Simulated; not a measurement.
**C3H4AlI: Born-Oppenheimer dynamics**

Aim: follow C3H4AlI for 20 steps with a Nosé-Hoover thermostat (1500 K) and see how far bonds stretch and how energy moves between motion and potential.

The runs use an electronic-structure code, Gaussian basis; revPBE/def2-SVP.

1 further run of the same task is left out (for a known fault of the program). Runs told in other sessions of the task aren't counted.

## Step 1: The geometry

An earlier PBE0-D4 in a triple-zeta def2 set relaxation fixed the geometry. I takes the def2 core potential; no spin-orbit term is included.

9 atoms, charge 0, spin multiplicity 1.

Atoms are counted from 1 here; the program's logs count them from 0.

Bond lengths: I1–C2 2.128 Å, C2–C3 1.343 Å, C2–C5 1.506 Å, C3–Al4 1.916 Å, C3–H6 1.081 Å, Al4–C5 1.972 Å, Al4–H7 1.583 Å, C5–H8 1.092 Å, C5–H9 1.092 Å. Angles: I1–C2–C3 123.4°, I1–C2–C5 119.0°, C3–C2–C5 117.6°, C2–C3–Al4 85.4°, C2–C3–H6 124.4°, Al4–C3–H6 150.2°, C3–Al4–C5 77.7°, C3–Al4–H7 140.8°, C5–Al4–H7 141.5°, C2–C5–Al4 79.3°, C2–C5–H8 112.8°, C2–C5–H9 112.8°, Al4–C5–H8 120.4°, Al4–C5–H9 120.4°, H8–C5–H9 108.0°.

## Step 2: The run

Input file in.yaml:

```yaml
crystal:
  periodic: [false, false, false]
  atoms:
    - {symbol: I, position_ang: [0.697020, -2.508184, 1.269545]}
    - {symbol: C, position_ang: [0.347526, -0.653371, 0.285721]}
    - {symbol: C, position_ang: [1.304827, 0.034141, -0.358342]}
    - {symbol: Al, position_ang: [-0.077981, 1.304690, -0.736309]}
    - {symbol: C, position_ang: [-1.040017, -0.067534, 0.303628]}
    - {symbol: H, position_ang: [2.334761, -0.283839, -0.439236]}
    - {symbol: H, position_ang: [-0.305718, 2.686555, -1.474489]}
    - {symbol: H, position_ang: [-1.777679, -0.710814, -0.180443]}
    - {symbol: H, position_ang: [-1.394138, 0.152056, 1.312925]}
basis:
  gaussian: {orbitals: def2-SVP}
hamiltonian: {xc: {name: revPBE}}
md: {timestep: 1 fs, n_steps: 20, ensemble: nvt_nose_hoover, temperature: 1500, initial_velocities: maxwell_boltzmann, seed: 542}
```

Launch:

```bash
$ dft run in.yaml --threads 4 --pin off --events-out ev --progress --plain --max-ram 10444MiB
```

The log of the run:

```text
Functional definition: revPBE
  name "revPBE"
  cite "Zhang & Yang, Phys. Rev. Lett. 80, 890 (1998) doi:10.1103/PhysRevLett.80.890"
  cite "Perdew, Burke & Ernzerhof, Phys. Rev. Lett. 77, 3865 (1996) doi:10.1103/PhysRevLett.77.3865"
  parameter kappa = 1.245
  parameter beta = 0.06672455060314922
  exchange = pbe_x(kappa = kappa, mu = beta*pi^2/3)
  correlation = pbe_c(beta = beta)
1215 factors; their error is unknown
mean field evaluation 1: about -17849.5170 eV, gradient 7.9e1 eV
mean field evaluation 2: about -17764.4736 eV, gradient 1.7e2 eV
mean field evaluation 4: about -17864.5789 eV, gradient 3.0e1 eV
mean field evaluation 8: about -17867.0859 eV, gradient 3.7e-1 eV
mean field evaluation 16: about -17867.0420 eV, gradient 1.3e-4 eV
mean field -17867.04198942 eV, -656.6016823951 hartree, gradient 5.5e-5 eV, S^2 0.000000; 0 other end points of the search recorded, 0 dependent functions left out
the calculation of the forces begins
reference -17867.04203889 eV, -656.6016842133 hartree; 30, 30 occupied and 76, 76 virtual orbitals, 1215 factors
md step     0: t =     0.00 fs  T =  1500.0 K  F+E_penalty+E_count = -17867.04198942 eV  E_kin = 1.357230 eV  conserved = -17865.68475943 eV  (29 SCF iters)
these checks for a lower state are left out or cut short: starts, cluster_reference, orbital_swaps, neighbouring_geometries, increment
1215 factors; their error is unknown
mean field -17866.90717268 eV, -656.5967279715 hartree, gradient 2.1e-5 eV, S^2 0.000000; 0 other end points of the search recorded, 0 dependent functions left out
the calculation of the forces begins
reference -17866.90722217 eV, -656.5967297902 hartree; 30, 30 occupied and 76, 76 virtual orbitals, 1215 factors
md step     1: t =     1.00 fs  T =  1364.9 K  F+E_penalty+E_count = -17866.90717268 eV  E_kin = 1.235015 eV  conserved = -17865.67216091 eV  (31 SCF iters)
these checks for a lower state are left out or cut short: starts, cluster_reference, orbital_swaps, neighbouring_geometries, increment
1215 factors; their error is unknown
mean field evaluation 32: about -17866.7385 eV, gradient 2.4e-5 eV
mean field -17866.73850018 eV, -656.5905293714 hartree, gradient 2.4e-5 eV, S^2 0.000000; 0 other end points of the search recorded, 0 dependent functions left out
the calculation of the forces begins
reference -17866.73854969 eV, -656.5905311908 hartree; 30, 30 occupied and 76, 76 virtual orbitals, 1215 factors
md step     2: t =     2.00 fs  T =  1197.5 K  F+E_penalty+E_count = -17866.73850018 eV  E_kin = 1.083519 eV  conserved = -17865.65500758 eV  (31 SCF iters)
these checks for a lower state are left out or cut short: starts, cluster_reference, orbital_swaps, neighbouring_geometries, increment
1215 factors; their error is unknown
mean field -17866.75442812 eV, -656.5911147122 hartree, gradient 2.5e-5 eV, S^2 0.000000; 0 other end points of the search recorded, 0 dependent functions left out
the calculation of the forces begins
reference -17866.75447776 eV, -656.5911165366 hartree; 30, 30 occupied and 76, 76 virtual orbitals, 1215 factors
md step     3: t =     3.00 fs  T =  1197.9 K  F+E_penalty+E_count = -17866.75442812 eV  E_kin = 1.083863 eV  conserved = -17865.67065477 eV  (31 SCF iters)
these checks for a lower state are left out or cut short: starts, cluster_reference, orbital_swaps, neighbouring_geometries, increment
1215 factors; their error is unknown
mean field -17866.76214953 eV, -656.5913984688 hartree, gradient 2.6e-5 eV, S^2 0.000000; 0 other end points of the search recorded, 0 dependent functions left out
the calculation of the forces begins
reference -17866.76219923 eV, -656.5914002953 hartree; 30, 30 occupied and 76, 76 virtual orbitals, 1215 factors
md step     4: t =     4.00 fs  T =  1196.6 K  F+E_penalty+E_count = -17866.76214953 eV  E_kin = 1.082743 eV  conserved = -17865.67960317 eV  (31 SCF iters)
these checks for a lower state are left out or cut short: starts, cluster_reference, orbital_swaps, neighbouring_geometries, increment
1215 factors; their error is unknown
mean field -17866.61041195 eV, -656.5858222155 hartree, gradient 1.0e-5 eV, S^2 0.000000; 0 other end points of the search recorded, 0 dependent functions left out
the calculation of the forces begins
reference -17866.61046166 eV, -656.5858240426 hartree; 30, 30 occupied and 76, 76 virtual orbitals, 1215 factors
md step     5: t =     5.00 fs  T =  1037.8 K  F+E_penalty+E_count = -17866.61041195 eV  E_kin = 0.939065 eV  conserved = -17865.67168553 eV  (32 SCF iters)
these checks for a lower state are left out or cut short: starts, cluster_reference, orbital_swaps, neighbouring_geometries, increment
1215 factors; their error is unknown
mean field -17866.38944055 eV, -656.5777016663 hartree, gradient 1.0e-5 eV, S^2 0.000000; 0 other end points of the search recorded, 0 dependent functions left out
the calculation of the forces begins
reference -17866.38949035 eV, -656.5777034967 hartree; 30, 30 occupied and 76, 76 virtual orbitals, 1215 factors
md step     6: t =     6.00 fs  T =   802.8 K  F+E_penalty+E_count = -17866.38944055 eV  E_kin = 0.726386 eV  conserved = -17865.66356154 eV  (33 SCF iters)
these checks for a lower state are left out or cut short: starts, cluster_reference, orbital_swaps, neighbouring_geometries, increment
1215 factors; their error is unknown
mean field evaluation 64: about -17866.2197 eV, gradient 1.2e-4 eV
mean field -17866.21971088 eV, -656.5714642162 hartree, gradient 1.1e-5 eV, S^2 0.000000; 0 other end points of the search recorded, 0 dependent functions left out
the calculation of the forces begins
reference -17866.21976085 eV, -656.5714660524 hartree; 30, 30 occupied and 76, 76 virtual orbitals, 1215 factors
md step     7: t =     7.00 fs  T =   619.1 K  F+E_penalty+E_count = -17866.21971088 eV  E_kin = 0.560209 eV  conserved = -17865.66019845 eV  (33 SCF iters)
these checks for a lower state are left out or cut short: starts, cluster_reference, orbital_swaps, neighbouring_geometries, increment
1215 factors; their error is unknown
mean field -17866.15591465 eV, -656.5691197481 hartree, gradient 1.1e-5 eV, S^2 0.000000; 0 other end points of the search recorded, 0 dependent functions left out
the calculation of the forces begins
reference -17866.15596482 eV, -656.5691215917 hartree; 30, 30 occupied and 76, 76 virtual orbitals, 1215 factors
md step     8: t =     8.00 fs  T =   548.0 K  F+E_penalty+E_count = -17866.15591465 eV  E_kin = 0.495862 eV  conserved = -17865.66096619 eV  (33 SCF iters)
these checks for a lower state are left out or cut short: starts, cluster_reference, orbital_swaps, neighbouring_geometries, increment
1215 factors; their error is unknown
mean field -17866.18579875 eV, -656.5702179682 hartree, gradient 1.1e-5 eV, S^2 0.000000; 0 other end points of the search recorded, 0 dependent functions left out
the calculation of the forces begins
reference -17866.18584912 eV, -656.5702198193 hartree; 30, 30 occupied and 76, 76 virtual orbitals, 1215 factors
md step     9: t =     9.00 fs  T =   576.2 K  F+E_penalty+E_count = -17866.18579875 eV  E_kin = 0.521376 eV  conserved = -17865.66561051 eV  (32 SCF iters)
these checks for a lower state are left out or cut short: starts, cluster_reference, orbital_swaps, neighbouring_geometries, increment
1215 factors; their error is unknown
mean field -17866.23562695 eV, -656.5720491210 hartree, gradient 1.1e-5 eV, S^2 0.000000; 0 other end points of the search recorded, 0 dependent functions left out
the calculation of the forces begins
reference -17866.23567747 eV, -656.5720509774 hartree; 30, 30 occupied and 76, 76 virtual orbitals, 1215 factors
md step    10: t =    10.00 fs  T =   622.5 K  F+E_penalty+E_count = -17866.23562695 eV  E_kin = 0.563290 eV  conserved = -17865.67388454 eV  (33 SCF iters)
these checks for a lower state are left out or cut short: starts, cluster_reference, orbital_swaps, neighbouring_geometries, increment
1215 factors; their error is unknown
mean field -17866.19014556 eV, -656.5703777109 hartree, gradient 1.1e-5 eV, S^2 0.000000; 0 other end points of the search recorded, 0 dependent functions left out
the calculation of the forces begins
reference -17866.19019610 eV, -656.5703795679 hartree; 30, 30 occupied and 76, 76 virtual orbitals, 1215 factors
md step    11: t =    11.00 fs  T =   568.8 K  F+E_penalty+E_count = -17866.19014556 eV  E_kin = 0.514638 eV  conserved = -17865.67747517 eV  (32 SCF iters)
these checks for a lower state are left out or cut short: starts, cluster_reference, orbital_swaps, neighbouring_geometries, increment
1215 factors; their error is unknown
mean field evaluation 96: about -17866.0625 eV, gradient 2.6e0 eV
mean field -17866.03385572 eV, -656.5646341650 hartree, gradient 1.1e-5 eV, S^2 0.000000; 0 other end points of the search recorded, 0 dependent functions left out
the calculation of the forces begins
reference -17866.03390613 eV, -656.5646360177 hartree; 30, 30 occupied and 76, 76 virtual orbitals, 1215 factors
md step    12: t =    12.00 fs  T =   414.7 K  F+E_penalty+E_count = -17866.03385572 eV  E_kin = 0.375227 eV  conserved = -17865.66099804 eV  (33 SCF iters)
these checks for a lower state are left out or cut short: starts, cluster_reference, orbital_swaps, neighbouring_geometries, increment
1215 factors; their error is unknown
mean field -17866.01010694 eV, -656.5637614134 hartree, gradient 1.2e-5 eV, S^2 0.000000; 0 other end points of the search recorded, 0 dependent functions left out
the calculation of the forces begins
reference -17866.01015723 eV, -656.5637632615 hartree; 30, 30 occupied and 76, 76 virtual orbitals, 1215 factors
md step    13: t =    13.00 fs  T =   397.4 K  F+E_penalty+E_count = -17866.01010694 eV  E_kin = 0.359583 eV  conserved = -17865.65327964 eV  (34 SCF iters)
these checks for a lower state are left out or cut short: starts, cluster_reference, orbital_swaps, neighbouring_geometries, increment
1215 factors; their error is unknown
mean field -17866.21213106 eV, -656.5711856630 hartree, gradient 1.1e-5 eV, S^2 0.000000; 0 other end points of the search recorded, 0 dependent functions left out
the calculation of the forces begins
reference -17866.21218131 eV, -656.5711875095 hartree; 30, 30 occupied and 76, 76 virtual orbitals, 1215 factors
md step    14: t =    14.00 fs  T =   597.9 K  F+E_penalty+E_count = -17866.21213106 eV  E_kin = 0.540956 eV  conserved = -17865.67447235 eV  (34 SCF iters)
these checks for a lower state are left out or cut short: starts, cluster_reference, orbital_swaps, neighbouring_geometries, increment
1215 factors; their error is unknown
mean field -17866.35799373 eV, -656.5765460173 hartree, gradient 1.1e-5 eV, S^2 0.000000; 0 other end points of the search recorded, 0 dependent functions left out
the calculation of the forces begins
reference -17866.35804389 eV, -656.5765478606 hartree; 30, 30 occupied and 76, 76 virtual orbitals, 1215 factors
md step    15: t =    15.00 fs  T =   754.4 K  F+E_penalty+E_count = -17866.35799373 eV  E_kin = 0.682591 eV  conserved = -17865.67950863 eV  (33 SCF iters)
these checks for a lower state are left out or cut short: starts, cluster_reference, orbital_swaps, neighbouring_geometries, increment
1215 factors; their error is unknown
mean field evaluation 128: about -17866.3388 eV, gradient 1.8e-3 eV
mean field -17866.33881865 eV, -656.5758413461 hartree, gradient 1.1e-5 eV, S^2 0.000000; 0 other end points of the search recorded, 0 dependent functions left out
the calculation of the forces begins
reference -17866.33886861 eV, -656.5758431821 hartree; 30, 30 occupied and 76, 76 virtual orbitals, 1215 factors
md step    16: t =    16.00 fs  T =   744.2 K  F+E_penalty+E_count = -17866.33881865 eV  E_kin = 0.673381 eV  conserved = -17865.67050907 eV  (33 SCF iters)
these checks for a lower state are left out or cut short: starts, cluster_reference, orbital_swaps, neighbouring_geometries, increment
1215 factors; their error is unknown
mean field -17866.26647199 eV, -656.5731826552 hartree, gradient 1.1e-5 eV, S^2 0.000000; 0 other end points of the search recorded, 0 dependent functions left out
the calculation of the forces begins
reference -17866.26652170 eV, -656.5731844821 hartree; 30, 30 occupied and 76, 76 virtual orbitals, 1215 factors
1215 factors; their error is unknown
mean field -17866.26647199 eV, -656.5731826552 hartree, gradient 1.9e-5 eV, S^2 0.000000; 1 other end points of the search recorded, 0 dependent functions left out
the calculation of the forces begins
reference -17866.26652170 eV, -656.5731844821 hartree; 30, 30 occupied and 76, 76 virtual orbitals, 1215 factors
md step    17: t =    17.00 fs  T =   673.3 K  F+E_penalty+E_count = -17866.26647199 eV  E_kin = 0.609237 eV  conserved = -17865.66328452 eV  (31 SCF iters)
these checks for a lower state are left out or cut short: starts, cluster_reference, orbital_swaps, neighbouring_geometries, increment
1215 factors; their error is unknown
mean field evaluation 160: about -17866.3002 eV, gradient 1.2e-2 eV
mean field -17866.25140799 eV, -656.5726290636 hartree, gradient 1.0e-5 eV, S^2 0.000000; 0 other end points of the search recorded, 0 dependent functions left out
the calculation of the forces begins
reference -17866.25145751 eV, -656.5726308834 hartree; 30, 30 occupied and 76, 76 virtual orbitals, 1215 factors
md step    18: t =    18.00 fs  T =   660.1 K  F+E_penalty+E_count = -17866.25140799 eV  E_kin = 0.597283 eV  conserved = -17865.66116374 eV  (33 SCF iters)
these checks for a lower state are left out or cut short: starts, cluster_reference, orbital_swaps, neighbouring_geometries, increment
1215 factors; their error is unknown
mean field -17866.33029256 eV, -656.5755280180 hartree, gradient 9.7e-6 eV, S^2 0.000000; 0 other end points of the search recorded, 0 dependent functions left out
the calculation of the forces begins
reference -17866.33034199 eV, -656.5755298345 hartree; 30, 30 occupied and 76, 76 virtual orbitals, 1215 factors
md step    19: t =    19.00 fs  T =   746.2 K  F+E_penalty+E_count = -17866.33029256 eV  E_kin = 0.675179 eV  conserved = -17865.66326841 eV  (32 SCF iters)
these checks for a lower state are left out or cut short: starts, cluster_reference, orbital_swaps, neighbouring_geometries, increment
1215 factors; their error is unknown
mean field -17866.47086040 eV, -656.5806937909 hartree, gradient 2.6e-5 eV, S^2 0.000000; 0 other end points of the search recorded, 0 dependent functions left out
the calculation of the forces begins
reference -17866.47090982 eV, -656.5806956068 hartree; 30, 30 occupied and 76, 76 virtual orbitals, 1215 factors
1215 factors; their error is unknown
mean field evaluation 192: about -17866.4709 eV, gradient 5.3e-2 eV
mean field -17866.47086040 eV, -656.5806937909 hartree, gradient 2.9e-5 eV, S^2 0.000000; 1 other end points of the search recorded, 0 dependent functions left out
the calculation of the forces begins
reference -17866.47090982 eV, -656.5806956068 hartree; 30, 30 occupied and 76, 76 virtual orbitals, 1215 factors
md step    20: t =    20.00 fs  T =   896.5 K  F+E_penalty+E_count = -17866.47086040 eV  E_kin = 0.811138 eV  conserved = -17865.66925814 eV  (31 SCF iters)
Total energy: -17866.47090982 eV, -656.5806956068 hartree
Atom 0 at     0.698075    -2.526250     1.286720 Å, force     0.329943    -0.127648     0.250373 eV/Å
Atom 1 at     0.378397    -0.602823     0.309660 Å, force    -1.828258    -0.874709    -0.027531 eV/Å
Atom 2 at     1.290089     0.037350    -0.446488 Å, force     2.373178    -0.555973    -1.028805 eV/Å
Atom 3 at    -0.070241     1.422693    -0.808017 Å, force    -0.268072    -2.227391     1.712825 eV/Å
Atom 4 at    -1.081105    -0.165846     0.315516 Å, force     0.382641     1.027129     0.341610 eV/Å
Atom 5 at     2.353330    -0.449300    -0.638995 Å, force    -1.888145     1.240716     0.360685 eV/Å
Atom 6 at    -0.161263     2.937470    -0.841141 Å, force    -0.073382     1.218352    -0.391789 eV/Å
Atom 7 at    -1.777031    -0.802573    -0.252046 Å, force     0.236247    -0.337170    -0.661403 eV/Å
Atom 8 at    -1.600451    -0.194882     1.331473 Å, force     0.735850     0.636695    -0.555965 eV/Å
Dipole moment:    -0.144155     0.369975    -0.439609 e Å
```

It took 18 s on 4 threads of INTEL XEON PLATINUM 8581C at 2.10GHz, shared host.

## Step 3: Frames and traces

Step by step, with energies from the first frame:

| time (fs) | T (K) | potential (meV) | conserved (meV) | Al4–C5 (Å) |
| --- | --- | --- | --- | --- |
| 0.0 | 1500 | 0.0 | 0.00 | 1.972 |
| 1.0 | 1365 | 134.8 | 12.60 | 2.003 |
| 2.0 | 1197 | 303.5 | 29.75 | 2.033 |
| 3.0 | 1198 | 287.6 | 14.10 | 2.061 |
| 4.0 | 1197 | 279.8 | 5.16 | 2.087 |
| 5.0 | 1038 | 431.6 | 13.07 | 2.111 |
| 6.0 | 803 | 652.5 | 21.20 | 2.133 |
| 7.0 | 619 | 822.3 | 24.56 | 2.154 |
| 8.0 | 548 | 886.1 | 23.79 | 2.172 |
| 9.0 | 576 | 856.2 | 19.15 | 2.188 |
| 10.0 | 623 | 806.4 | 10.87 | 2.201 |
| 11.0 | 569 | 851.8 | 7.28 | 2.212 |
| 12.0 | 415 | 1008.1 | 23.76 | 2.219 |
| 13.0 | 397 | 1031.9 | 31.48 | 2.223 |
| 14.0 | 598 | 829.9 | 10.29 | 2.224 |
| 15.0 | 754 | 684.0 | 5.25 | 2.223 |
| 16.0 | 744 | 703.2 | 14.25 | 2.219 |
| 17.0 | 673 | 775.5 | 21.47 | 2.214 |
| 18.0 | 660 | 790.6 | 23.59 | 2.208 |
| 19.0 | 746 | 711.7 | 21.49 | 2.201 |
| 20.0 | 896 | 571.1 | 15.50 | 2.193 |

Positions (Å) and forces (eV/Å) at 20.0 fs:

```xyz
9

I     0.698   -2.526    1.287    0.330   -0.128    0.250
C     0.378   -0.603    0.310   -1.828   -0.875   -0.028
C     1.290    0.037   -0.446    2.373   -0.556   -1.029
Al   -0.070    1.423   -0.808   -0.268   -2.227    1.713
C    -1.081   -0.166    0.316    0.383    1.027    0.342
H     2.353   -0.449   -0.639   -1.888    1.241    0.361
H    -0.161    2.937   -0.841   -0.073    1.218   -0.392
H    -1.777   -0.803   -0.252    0.236   -0.337   -0.661
H    -1.600   -0.195    1.331    0.736    0.637   -0.556
```

## Step 4: Outcome

```
                              quantity                          value
                                length             20 steps of 1.0 fs
     temperature, first and last frame                    1500, 896 K
              temperature, second half  mean 643 K, from 397 to 896 K
                swing of the potential                       1032 meV
largest change of the conserved energy                      31.48 meV
                       range of Al4–C5               1.972 to 2.224 Å
```

The temperature starts at 1500 K and ranges from 397 to 1500 K; in so small a system it swings widely. The conserved energy moves by 31.48 meV, 3.1 % of the potential's swing. Al4–C5 swings as far as any bond, by 0.25 Å; no bond breaks. A run of 20 fs gives no averages.

Hardware: 4 threads of Intel Xeon Platinum 8581C. The machine was shared with other jobs. The program was a development build.
